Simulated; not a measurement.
# BaTiO3 (P4/mmm): scan of the energy under strain

What does a strain cost in BaTiO3 (P4/mmm)? Aim: a scan of the energy under strain, for BaTiO3 (P4/mmm), run from a script.

Computed with the Python package of the program. Level of theory: DFT r2SCAN, plane waves, PAW.

## (1) The system

It takes space group P4/mmm (No. 123, tetragonal). The conventional cell has a = 4.112 Å, b = 4.112 Å, c = 5.036 Å, α = 90.00°, β = 90.00°, γ = 90.00°. Ba (site symmetry 4/mmm) has 2 O at 2.52 Å as nearest neighbours. Ti (site symmetry 4/mmm) has 4 O at 2.06 Å as nearest neighbours. Around O (site symmetry mmm) lie 2 Ti at 2.06 Å and 2 O at 2.06 Å. Around O (site symmetry 4/mmm) lie 4 O at 2.06 Å and 2 Ba at 2.52 Å.

The script holds or builds the structure itself.

## (2) The script

run_strain.py reads:

```python
"""A tetragonal strain scan of BaTiO3."""

import dft as az
import numpy as np

VECTORS = np.array([
    [4.112467, 0.0, 0.0],
    [0.0, 4.112467, 0.0],
    [0.0, 0.0, 5.035613],
])
SITES = [
    ("Ba", [0.0, 0.0, 0.0]),
    ("Ti", [0.5, 0.5, 0.5]),
    ("O", [0.0, 0.5, 0.5]),
    ("O", [0.5, 0.0, 0.5]),
    ("O", [0.0, 0.0, 0.5]),
]


def crystal_on(cell):
    crystal = az.Crystal(lattice=az.Lattice.of(cell))
    for symbol, position in SITES:
        crystal = crystal.atom(symbol, position)
    return crystal

# clamped ions: the fractional positions stay as typed
values = np.linspace(-0.02, 0.02, 7)
energies = []
for d in values:
    strain = np.diag([d, d, (1 + d) ** -2 - 1])
    cell = VECTORS @ (np.eye(3) + strain)
    base = (
        crystal_on(cell).calculation()
        .functional("r2scan")
        .pseudopotentials("paw")
        .basis(530)
        .occupations("gaussian", width=0.02)
        .kpoints(6, 6, 4)
        .stress()
    )
    data = base.run(threads=1).report
    energies.append(data["free_energy_ev"] / len(SITES))
    s = data["stress_gpa"]
    print(f"d = {d:+.4f}  stress xx yy zz xy (GPa, compression positive): {s[0][0]:8.3f} {s[1][1]:8.3f} {s[2][2]:8.3f} {s[0][1]:8.3f}")
energies = np.array(energies)

for value, e in zip(values, energies):
    print(f"strain {value:7.3f}   E - Emin = {1000 * (e - energies.min()):9.3f} meV/atom")
np.savetxt("strain.csv", np.column_stack([values, energies]), fmt="%.6f", delimiter=",", header="strain,energy_eV_per_atom")
curvature = 2 * np.polyfit(values, energies, 3)[1]
volume = abs(np.linalg.det(VECTORS)) / len(SITES)
print(f"d2E/dd2 over the volume: {curvature / volume * 160.21766:.1f} GPa")
```

## (3) The calls as engine input

The engine receives this input (first run):

```yaml
crystal:
  lattice:
    - [4.03021766, 0.0, 0.0]
    - [0.0, 4.03021766, 0.0]
    - [0.0, 0.0, 5.243245522698875]
  atoms:
    - { symbol: Ba, position: [0.0, 0.0, 0.0] }
    - { symbol: Ti, position: [0.5, 0.5, 0.5] }
    - { symbol: O, position: [0.0, 0.5, 0.5] }
    - { symbol: O, position: [0.5, 0.0, 0.5] }
    - { symbol: O, position: [0.0, 0.0, 0.5] }
basis:
  ecutwfc: 530.0
kpoints:
  mp_grid:
    grid: [6, 6, 4]
hamiltonian:
  xc: r2scan
  pseudopotentials:
    kind: paw
scf:
  occupations:
    method: gaussian
    width: 0.02
output:
  stress: true
```

## (4) Running it

The run is started by

```console
$ python run_strain.py
```

Output:

```text
d = -0.0200  stress xx yy zz xy (GPa, compression positive):    2.813    2.813   -9.579    0.000
d = -0.0133  stress xx yy zz xy (GPa, compression positive):    0.939    0.939   -8.040    0.000
d = -0.0067  stress xx yy zz xy (GPa, compression positive):   -0.888   -0.888   -6.204    0.000
d = +0.0000  stress xx yy zz xy (GPa, compression positive):   -2.655   -2.655   -4.037    0.000
d = +0.0067  stress xx yy zz xy (GPa, compression positive):   -4.342   -4.342   -1.646    0.000
d = +0.0133  stress xx yy zz xy (GPa, compression positive):   -5.924   -5.924    0.935    0.000
d = +0.0200  stress xx yy zz xy (GPa, compression positive):   -7.340   -7.340    3.532    0.000
strain  -0.020   E - Emin =    30.490 meV/atom
strain  -0.013   E - Emin =    15.068 meV/atom
strain  -0.007   E - Emin =     4.799 meV/atom
strain   0.000   E - Emin =     0.000 meV/atom
strain   0.007   E - Emin =     0.913 meV/atom
strain   0.013   E - Emin =     7.615 meV/atom
strain   0.020   E - Emin =    19.996 meV/atom
d2E/dd2 over the volume: 1185.7 GPa
```

Run time: 1.7 min. Hardware: 1 thread of Arm Neoverse V1, shared host; peak memory 0.62 GiB.

strain.csv, as written:

```csv
# strain,energy_eV_per_atom
-0.020000,-2034.746745
-0.013333,-2034.762167
-0.006667,-2034.772436
0.000000,-2034.777235
0.006667,-2034.776322
0.013333,-2034.769620
0.020000,-2034.757239
```

## (5) Inputs of later runs

The engine's inputs for some of the other runs:

Run 3, against run 1:

```diff
@@ -3,3 +3,3 @@
-    - [4.03021766, 0.0, 0.0]
-    - [0.0, 4.03021766, 0.0]
-    - [0.0, 0.0, 5.243245522698875]
+    - [4.085050553333333, 0.0, 0.0]
+    - [0.0, 4.085050553333333, 0.0]
+    - [0.0, 0.0, 5.103431940002703]
```

Run 6, against run 1:

```diff
@@ -3,3 +3,3 @@
-    - [4.03021766, 0.0, 0.0]
-    - [0.0, 4.03021766, 0.0]
-    - [0.0, 0.0, 5.243245522698875]
+    - [4.167299893333333, 0.0, 0.0]
+    - [0.0, 4.167299893333333, 0.0]
+    - [0.0, 0.0, 4.903968685076176]
```

Run 7, against run 1:

```diff
@@ -3,3 +3,3 @@
-    - [4.03021766, 0.0, 0.0]
-    - [0.0, 4.03021766, 0.0]
-    - [0.0, 0.0, 5.243245522698875]
+    - [4.194716339999999, 0.0, 0.0]
+    - [0.0, 4.194716339999999, 0.0]
+    - [0.0, 0.0, 4.840074009996155]
```

## (6) Run by run

The 7 runs, in the order started:

| run | strain | energy from run 4 (meV/atom) | pressure (GPa) | SCF cycles | CPU time (s) |
| --- | --- | --- | --- | --- | --- |
| 1 | -0.020 | 30.49 | -1.32 | 11 | 15 |
| 2 | -0.013 | 15.07 | -2.05 | 11 | 14 |
| 3 | -0.007 | 4.80 | -2.66 | 10 | 14 |
| 4 | 0.000 | 0.00 | -3.12 | 10 | 14 |
| 5 | 0.007 | 0.91 | -3.44 | 12 | 15 |
| 6 | 0.013 | 7.62 | -3.64 | 12 | 15 |
| 7 | 0.020 | 20.00 | -3.72 | 12 | 14 |

Energies are free energies F = E - TS of the smeared occupations. 

## (7) What came out

```
                  quantity           value
curvature under the strain      1185.7 GPa
             runs compared               7
           range of energy  30.49 meV/atom
      lowest point, strain           0.000
```

**Reading.** Against the unstrained cell the energy per atom changes by +30.49 meV at one end of the scan and +20.00 meV at the other, and its second derivative over the volume is 1185.7 GPa. Caveats:
- No spin polarisation was allowed.
- The mesh is modest for a metal, so energies can be off by several to tens of meV an atom and pressures by half a GPa or more; differences at equal mesh fare better.
- The curvature belongs to this strain pattern and to the cell's stress; it equals a single elastic constant only for simple patterns.
- In a metal a curvature from energy changes of a few meV or less hangs on mesh and smearing, in size and even in sign.
- This cell is a computed structure, which may not be the phase found in nature.
- The ions keep their fractional positions (clamped ions).
